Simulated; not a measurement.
# Ga₂H₆S₂: one molecule under many settings

Aim: run Ga₂H₆S₂ under a spread of inputs, and see what each costs and gives.

The runs use an electronic-structure code, Gaussian basis; the settings change from run to run.

## Step 1: The molecule

The geometry comes from an earlier relaxation with PBE0-D4 in a triple-zeta def2 set; it is a stationary point, not always the lowest conformer.

SMILES `[SH+]1[GaH2-][SH+][GaH2-]1`, 10 atoms, charge 0, spin multiplicity 1.

Atoms are counted from 1 here; the program's logs count them from 0.

Bond lengths: S1–Ga2 2.404 Å, S1–Ga4 2.404 Å, S1–H5 1.343 Å, Ga2–S3 2.404 Å, Ga2–H6 1.559 Å, Ga2–H7 1.560 Å, S3–Ga4 2.404 Å, S3–H8 1.343 Å, Ga4–H9 1.559 Å, Ga4–H10 1.560 Å. Angles: Ga2–S1–Ga4 84.2°, Ga2–S1–H5 95.9°, Ga4–S1–H5 95.9°, S1–Ga2–S3 94.5°, S1–Ga2–H6 105.2°, S1–Ga2–H7 108.4°, S3–Ga2–H6 105.2°, S3–Ga2–H7 108.4°, H6–Ga2–H7 129.5°, Ga2–S3–Ga4 84.2°, Ga2–S3–H8 95.9°, Ga4–S3–H8 95.9°, S1–Ga4–S3 94.5°, S1–Ga4–H9 105.2°, S1–Ga4–H10 108.4°, S3–Ga4–H9 105.2°, S3–Ga4–H10 108.4°, H9–Ga4–H10 129.5°.

## Step 2: PBE-QIDH/def2-TZVPP

This run has the search for lower states set to full.

Input file in.yaml:

```yaml
crystal:
  periodic: [false, false, false]
  atoms:
    - {symbol: S, position_ang: [-0.542065, 1.329630, -1.015540]}
    - {symbol: Ga, position_ang: [0.733145, -0.687089, -1.306165]}
    - {symbol: S, position_ang: [0.474872, -1.401503, 0.974346]}
    - {symbol: Ga, position_ang: [-1.195427, 0.324527, 1.067897]}
    - {symbol: H, position_ang: [0.465206, 2.058906, -0.508101]}
    - {symbol: H, position_ang: [-0.182553, -1.634516, -2.138548]}
    - {symbol: H, position_ang: [2.226654, -0.296894, -1.533851]}
    - {symbol: H, position_ang: [1.475243, -0.653687, 1.468273]}
    - {symbol: H, position_ang: [-2.545395, -0.395112, 0.770078]}
    - {symbol: H, position_ang: [-0.826581, 1.304640, 2.224612]}
basis:
  gaussian: {orbitals: def2-TZVPP}
hamiltonian: {xc: {name: PBE-QIDH}}
scf: {lower_state_search: full}
output: {forces: true}
```

Started as:

```console
> dft run in.yaml --threads 4 --pin off --events-out ev --progress --plain --max-ram 11315MiB
```

Standard output, shortened:

```text
Functional definition: PBE-QIDH
  name "PBE-QIDH"
  cite "Brémond, Sancho-García, Pérez-Jiménez & Adamo, J. Chem. Phys. 141, 031101 (2014) doi:10.1063/1.4890314"
  cite "Perdew, Burke & Ernzerhof, Phys. Rev. Lett. 77, 3865 (1996) doi:10.1103/PhysRevLett.77.3865"
[...]
1572 factors; integrals over basis functions are off by at most 9.3e-4 eV
[...]
mean field -126474.78376205 eV, -4647.8625755678 hartree, gradient 9.2e-6 eV, S^2 0.000000; 0 other end points of the search recorded, 0 dependent functions left out
28 core orbitals not correlated: weight in the atoms' cores, before any rotation towards them, 1.000 or more for the frozen orbitals, at most 0.000 for the correlated occupied ones
reference -126474.78377640 eV, -4647.8625760951 hartree; 22, 22 occupied and 214, 214 virtual orbitals, 1572 factors
second order -26.35550666 eV of doubles, -0.00000000 eV of singles
[...]
Total energy: -126483.56894528 eV, -4648.1854250968 hartree
Atom 0 at    -0.542065     1.329630    -1.015540 Å, force     0.200077    -0.017589     0.169999 eV/Å
Atom 1 at     0.733145    -0.687089    -1.306165 Å, force    -0.018635     0.011210     0.025002 eV/Å
Atom 2 at     0.474872    -1.401503     0.974346 Å, force     0.103717     0.241093    -0.018511 eV/Å
Atom 3 at    -1.195427     0.324527     1.067897 Å, force     0.021059    -0.009529    -0.023810 eV/Å
Atom 4 at     0.465206     2.058906    -0.508101 Å, force    -0.168824    -0.127967    -0.082529 eV/Å
Atom 5 at    -0.182553    -1.634516    -2.138548 Å, force     0.103574     0.099063     0.083037 eV/Å
Atom 6 at     2.226654    -0.296894    -1.533851 Å, force    -0.164824    -0.045731     0.021431 eV/Å
Atom 7 at     1.475243    -0.653687     1.468273 Å, force    -0.171083    -0.121983    -0.086906 eV/Å
Atom 8 at    -2.545395    -0.395112     0.770078 Å, force     0.139885     0.080037     0.038386 eV/Å
Atom 9 at    -0.826581     1.304640     2.224612 Å, force    -0.044946    -0.108604    -0.126099 eV/Å
Dipole moment:     0.268850     0.197822     0.134106 e Å
```

Run time: 22 s. Hardware: 4 threads of Arm Neoverse V2, shared host; peak memory 0.94 GiB.

Largest force 0.263 eV/Å, dipole 1.73 D.

## Step 3: RPA/x2c-TZVPPall

This run has correlated electrons set to outside_noble_gas.

Edit in.yaml of step 2 so:

```diff
@@ -14,5 +14,4 @@
 basis:
-  gaussian: {orbitals: def2-TZVPP}
-hamiltonian: {xc: {name: PBE-QIDH}}
-scf: {lower_state_search: full}
-output: {forces: true}
+  gaussian: {orbitals: x2c-TZVPPall}
+hamiltonian: {xc: {name: r2SCAN}}
+correlation: {method: rpa, electrons: outside_noble_gas}
```

Same command.

Standard output, shortened:

```text
Functional definition: r2SCAN
  name "r2SCAN"
  cite "Furness, Kaplan, Ning, Perdew & Sun, J. Phys. Chem. Lett. 11, 8208 (2020) doi:10.1021/acs.jpclett.0c02405"
  cite "Furness, Kaplan, Ning, Perdew & Sun, J. Phys. Chem. Lett. 11, 9248 (2020) doi:10.1021/acs.jpclett.0c03077"
  parent r2scan
[...]
1606 factors; integrals over basis functions are off by at most 9.2e-4 eV
[...]
mean field -127619.64914560 eV, -4689.9356023959 hartree, gradient 4.1e-6 eV, S^2 0.000000; 0 other end points of the search recorded, 0 dependent functions left out
38 core orbitals not correlated: weight in the atoms' cores, before any rotation towards them, 0.625 or more for the frozen orbitals, at most 0.373 for the correlated occupied ones
reference -127489.65828701 eV, -4685.1585264536 hartree; 12, 12 occupied and 214, 214 virtual orbitals, 1606 factors
Total energy: -127515.65434338 eV, -4686.1138639043 hartree
Relativity: scalar
```

Wall time 12 s (4 threads of Arm Neoverse V2, shared host); peak memory 0.73 GiB.

## Step 4: HSE06/ANO-RCC-VTZP

Options: charge -1, multiplicity 2, D3(BJ) dispersion.

Edit in.yaml of step 3 so:

```diff
@@ -14,4 +14,6 @@
 basis:
-  gaussian: {orbitals: x2c-TZVPPall}
-hamiltonian: {xc: {name: r2SCAN}}
-correlation: {method: rpa, electrons: outside_noble_gas}
+  gaussian: {orbitals: ANO-RCC-VTZP}
+total_charge: -1
+magnetization: {spin_polarized: true, initial_magnetization: 1}
+hamiltonian: {xc: {name: HSE06}, dispersion: d3bj}
+output: {forces: true}
```

Same command.

Standard output:

```text
Functional definition: HSE06
  name "HSE06"
  cite "Heyd, Scuseria & Ernzerhof, J. Chem. Phys. 118, 8207 (2003) doi:10.1063/1.1564060"
  cite "Krukau, Vydrov, Izmaylov & Scuseria, J. Chem. Phys. 125, 224106 (2006) doi:10.1063/1.2404663"
  cite "Heyd & Scuseria, J. Chem. Phys. 120, 7274 (2004) doi:10.1063/1.1668634"
  cite "Ernzerhof & Perdew, J. Chem. Phys. 109, 3313 (1998) doi:10.1063/1.476928"
  cite "Perdew, Burke & Ernzerhof, Phys. Rev. Lett. 77, 3865 (1996) doi:10.1103/PhysRevLett.77.3865"
  parent pbe
  parameter a = 0.25
  parameter omega = 0.11/bohr
  # The whole range is PBE's own exchange, as in plane waves. The composition of these papers is wPBEh.
  exchange = pbe_x - a*pbe_x_sr(omega) + a*exact_x_sr(omega)
  correlation = pbe_c
2138 factors; their error is unknown
132 factors; integrals over basis functions are off by at most 1.1e-6 eV
mean field evaluation 1: about -127598.2046 eV, gradient 2.7e1 eV
mean field evaluation 2: about -127597.2694 eV, gradient 4.2e1 eV
mean field evaluation 4: about -127600.0880 eV, gradient 7.7e-1 eV
mean field evaluation 8: about -127600.7869 eV, gradient 1.4e-1 eV
mean field evaluation 16: about -127600.7870 eV, gradient 3.9e-4 eV
mean field evaluation 32: about -127599.1963 eV, gradient 4.0e0 eV
mean field evaluation 64: about -127599.9752 eV, gradient 1.4e0 eV
mean field -127600.78704139 eV, -4689.2424328512 hartree, gradient 6.4e-6 eV, S^2 0.750517; 8 other end points of the search recorded, 0 dependent functions left out
the calculation of the forces begins
reference -127600.78710368 eV, -4689.2424351403 hartree; 51, 50 occupied and 187, 188 virtual orbitals, 2138 factors
Total energy: -127601.04025504 eV, -4689.2517382812 hartree
Relativity: scalar
Atom 0 at    -0.542065     1.329630    -1.015540 Å, force    -0.803203    -0.746604    -0.334307 eV/Å
Atom 1 at     0.733145    -0.687089    -1.306165 Å, force    -0.075870     0.117832     0.200585 eV/Å
Atom 2 at     0.474872    -1.401503     0.974346 Å, force    -0.894220    -0.502265    -0.512361 eV/Å
Atom 3 at    -1.195427     0.324527     1.067897 Å, force     0.199841    -0.026747    -0.138811 eV/Å
Atom 4 at     0.465206     2.058906    -0.508101 Å, force     0.817689     0.488553     0.456090 eV/Å
Atom 5 at    -0.182553    -1.634516    -2.138548 Å, force     0.093056     0.027014    -0.010480 eV/Å
Atom 6 at     2.226654    -0.296894    -1.533851 Å, force    -0.073751    -0.034491    -0.009681 eV/Å
Atom 7 at     1.475243    -0.653687     1.468273 Å, force     0.751548     0.666115     0.326703 eV/Å
Atom 8 at    -2.545395    -0.395112     0.770078 Å, force     0.027305     0.061551     0.070542 eV/Å
Atom 9 at    -0.826581     1.304640     2.224612 Å, force    -0.042395    -0.050957    -0.048280 eV/Å
Dipole moment:    -0.850578    -0.625728    -0.424203 e Å
```

Wall time 71 s (4 threads of Arm Neoverse V2, shared host); peak memory 2.2 GiB.

Largest force 1.146 eV/Å, ⟨S²⟩ 0.751.

## Step 5: CAM-B3LYP/def2-SVPD

Options: finite nuclei.

Edit in.yaml of step 4 so:

```diff
@@ -14,6 +14,3 @@
 basis:
-  gaussian: {orbitals: ANO-RCC-VTZP}
-total_charge: -1
-magnetization: {spin_polarized: true, initial_magnetization: 1}
-hamiltonian: {xc: {name: HSE06}, dispersion: d3bj}
-output: {forces: true}
+  gaussian: {orbitals: def2-SVPD, nuclear_model: gaussian}
+hamiltonian: {xc: {name: CAM-B3LYP}}
```

The command is unchanged.

Standard output, shortened:

```text
Functional definition: CAM-B3LYP
  name "CAM-B3LYP"
  cite "Yanai, Tew & Handy, Chem. Phys. Lett. 393, 51 (2004) doi:10.1016/j.cplett.2004.06.011"
  cite "Iikura, Tsuneda, Yanai & Hirao, J. Chem. Phys. 115, 3540 (2001) doi:10.1063/1.1383587"
  cite "Becke, Phys. Rev. A 38, 3098 (1988) doi:10.1103/PhysRevA.38.3098"
  cite "Lee, Yang & Parr, Phys. Rev. B 37, 785 (1988) doi:10.1103/PhysRevB.37.785"
  cite "Vosko, Wilk & Nusair, Can. J. Phys. 58, 1200 (1980) doi:10.1139/p80-159"
[...]
  # Exact exchange under (alpha + beta erf(omega r))/r, Becke's under what is left of 1/r.
[...]
1824 factors; their error is unknown
620 factors; integrals over basis functions are off by at most 1.3e-5 eV
[...]
mean field -126513.42652386 eV, -4649.2826708715 hartree, gradient 5.6e-5 eV, S^2 0.000000; 0 other end points of the search recorded, 0 dependent functions left out
reference -126513.42668117 eV, -4649.2826766523 hartree; 50, 50 occupied and 128, 128 virtual orbitals, 1824 factors
Total energy: -126513.42668117 eV, -4649.2826766523 hartree
```

It took 4 s on 4 threads of Arm Neoverse V2, shared host; peak memory 0.75 GiB.

## Step 6: SVWN5/6-31G

Set apart from the defaults: atoms shaken by 0.03 Å, finite nuclei, high accuracy.

Input file in.yaml:

```yaml
crystal:
  periodic: [false, false, false]
  atoms:
    - {symbol: S, position_ang: [-0.504804, 1.336505, -1.008330]}
    - {symbol: Ga, position_ang: [0.722901, -0.680316, -1.300776]}
    - {symbol: S, position_ang: [0.469020, -1.380701, 0.992970]}
    - {symbol: Ga, position_ang: [-1.217383, 0.331030, 1.028275]}
    - {symbol: H, position_ang: [0.546082, 2.063646, -0.500469]}
    - {symbol: H, position_ang: [-0.165997, -1.634841, -2.171676]}
    - {symbol: H, position_ang: [2.230818, -0.271579, -1.519458]}
    - {symbol: H, position_ang: [1.426601, -0.634709, 1.431671]}
    - {symbol: H, position_ang: [-2.501442, -0.336727, 0.818365]}
    - {symbol: H, position_ang: [-0.827932, 1.334855, 2.178201]}
basis:
  gaussian: {orbitals: 6-31G, nuclear_model: gaussian}
hamiltonian: {xc: {name: SVWN5}}
accuracy: high
```

Same command.

Standard output:

```text
Functional definition: SVWN5
  name "SVWN5"
  cite "Dirac, Proc. Camb. Phil. Soc. 26, 376 (1930) doi:10.1017/S0305004100016108"
  cite "Slater, Phys. Rev. 81, 385 (1951) doi:10.1103/PhysRev.81.385"
  cite "Vosko, Wilk & Nusair, Can. J. Phys. 58, 1200 (1980) doi:10.1139/p80-159"
  exchange = slater_x
  correlation = vwn5_c
2037 factors; integrals over basis functions are off by at most 9.3e-9 eV
mean field evaluation 1: about -126262.3217 eV, gradient 3.7e1 eV
mean field evaluation 2: about -126260.9998 eV, gradient 4.9e1 eV
mean field evaluation 4: about -126264.5764 eV, gradient 1.4e0 eV
mean field evaluation 8: about -126264.5655 eV, gradient 2.3e-2 eV
mean field evaluation 16: about -126264.5655 eV, gradient 6.5e-6 eV
mean field -126264.56553775 eV, -4640.1371983157 hartree, gradient 1.0e-8 eV, S^2 0.000000; 0 other end points of the search recorded, 0 dependent functions left out
reference -126264.56554316 eV, -4640.1371985146 hartree; 50, 50 occupied and 46, 46 virtual orbitals, 2037 factors
Total energy: -126264.56554316 eV, -4640.1371985146 hartree
```

It took 2.1 s on 4 threads of Arm Neoverse V2, shared host.

(Continued in part 2 of 2.)
